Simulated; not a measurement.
Something may be wrong with this calculation of HfTaN2.

Contents of input.yaml:

```yaml
crystal:
  lattice:
    - [1.5863159867, 0.915859962, 5.1343890851]
    - [-1.5863159867, 0.915859962, 5.1343890851]
    - [0.0, -1.8317199239, 5.1343890851]
  atoms:
    - { symbol: Ta, position: [0.5, 0.5, 0.5] }
    - { symbol: Hf, position: [0.0, 0.0, 0.0] }
    - { symbol: "N", position: [0.749702, 0.749702, 0.749702] }
    - { symbol: "N", position: [0.250298, 0.250298, 0.250298] }
hamiltonian:
  xc: r2scan
  pseudopotentials: { kind: paw }
  hubbard: { sites: [{ species: Ta, l: d, u_eff: 40.0 }] }
kpoints:
  mp_grid: { grid: [10, 10, 10] }
  band_path:
    path:
      - [[0.0, 0.0, 0.0], [0.5, 0.0, 0.0], [0.5, 0.1878790436, -0.1878790436]]
      - [[0.8121209564, 0.5, 0.1878790436], [0.5, 0.5, 0.5], [0.0, 0.0, 0.0], [0.3439395218, 0.0, -0.3439395218]]
      - [[0.6560604782, 0.3439395218, 0.0], [0.5, 0.5, 0.0], [0.6560604782, 0.6560604782, 0.1878790436], [0.5, 0.5, 0.5]]
      - [[0.5, 0.0, 0.0], [0.8121209564, 0.3439395218, 0.3439395218]]
    npoints: 14
scf:
  occupations: { method: fermi_dirac, width: 0.05 }
  n_extra_bands: 10
  max_iter: 75
output:
  forces: true
  stress: true
  eigenvalues: true
  fatbands: false
```

Potentials or basis: built-in PAW.

The run is started by

```bash
$ dft run input.yaml --threads 2 --pin off --max-ram 5632MiB --backend cpu --events-out ev --progress --plain --runs-dir out
```

Output:

```text
Warning: RAYON_NUM_THREADS=2 ignored (pool sized by the plan → 2); use --threads N
basis.fft_grid_basis auto: the FFT boxes are laid along the combinations [[1, 0, -1], [0, 1, -1], [0, 0, 1]] of the cell's own vectors, 3.173, 3.173 and 5.451 Å long. The dense box has 24×24×40 points. Along the cell's own vectors, as sized, it would have 40×40×40, 2.78 times as many. Of the 12 symmetry operations that the crystal satisfies within crystal.symmetry.tolerance (time reversal apart; of a slab, those that keep its plane) the dense box along the cell's own vectors carries 12, and the one as laid loses 8 of those. basis.fft_grid_basis: typed keeps the cell's own vectors: state it where this run's energies or levels are differenced outside the engine with another run's, or held beside a run that keeps those vectors.
Ta: projections on atomic orbitals take those of the free atom [Kr 4d10 4f14] 5s2 5p6 5d3 6s2, of charge +0.00 (hamiltonian.pseudopotentials.projection_atoms); the dataset's partial waves leave at most 6.0e-5 of an orbital's norm unspanned inside its sphere
Hf: projections on atomic orbitals take those of the free atom [Kr 4d10] 4f14 5s2 5p6 5d2 6s2, of charge +0.00 (hamiltonian.pseudopotentials.projection_atoms); the dataset's partial waves leave at most 4.9e-5 of an orbital's norm unspanned inside its sphere
N: projections on atomic orbitals take those of the free atom [He] 2s2 2p3, of charge +0.00 (hamiltonian.pseudopotentials.projection_atoms); the dataset's partial waves leave at most 9.3e-9 of an orbital's norm unspanned inside its sphere
[... 1 line left out ...]
Engine: dft, x86_64-unknown-linux-gnu
Pseudopotentials: kind: paw
Pseudopotential: Ta, paw, valence charge 13, recommended cutoff 500 eV (meta_gga), Ta.paw
Pseudopotential: Hf, paw, valence charge 26, recommended cutoff 500 eV (meta_gga), Hf.paw
Pseudopotential: N, paw, valence charge 5, recommended cutoff 500 eV (meta_gga), N.paw
Functional definition: r2SCAN
  parameter k0 = 0.174
  parameter k1 = 0.065
[... 60 lines left out ...]
  E_core_change = -0.493888  (= ΣΔE_core)
  E_smearing   = -0.017415  (= −TS)
  E_closure    = -0.000000  (closes the sum)
  Σ components = -26415.999126   (vs F -26415.999126, Δ=0.00e0)
--- Forces (eV/Å), atoms counted from 1 ---
  atom   1  Ta     0.00000000     0.00000000    -0.00000000
  atom   2  Hf     0.00000000     0.00000000    -0.00000000
  atom   3  N      0.00000000     0.00000000     2.83666085
  atom   4  N      0.00000000    -0.00000000    -2.83666085
  max |Σ_I F_I| component: 4.44e-16 eV/Å
--- Stress (GPa, compression-positive) ---
       89.638055       0.000000       0.000000
        0.000000      89.638055      -0.000000
        0.000000      -0.000000      59.437506
  P = ⅓ Tr σ = 79.5712 GPa (795.712 kbar)
[... 5 lines left out ...]
Occupation matrices written to <dir>
```

**Question.** Diagnose the run.

**Answer.** Self-consistency was reached. The input holds a flaw that was put in on purpose: an enormous or negative U (hamiltonian.hubbard = {"sites": [{"species": "Ta", "l": "d", "u_eff": 40.0}]}). The program doesn't stop on it, so the numbers can't be trusted though the run ends normally.

Run time: the r2SCAN band structure behind this (4 atoms in its input) took 54 s (wall time) on 2 threads of AMD EPYC 7571, with a peak memory of 0.77 GiB. The host was shared with other jobs. The program was a development build.
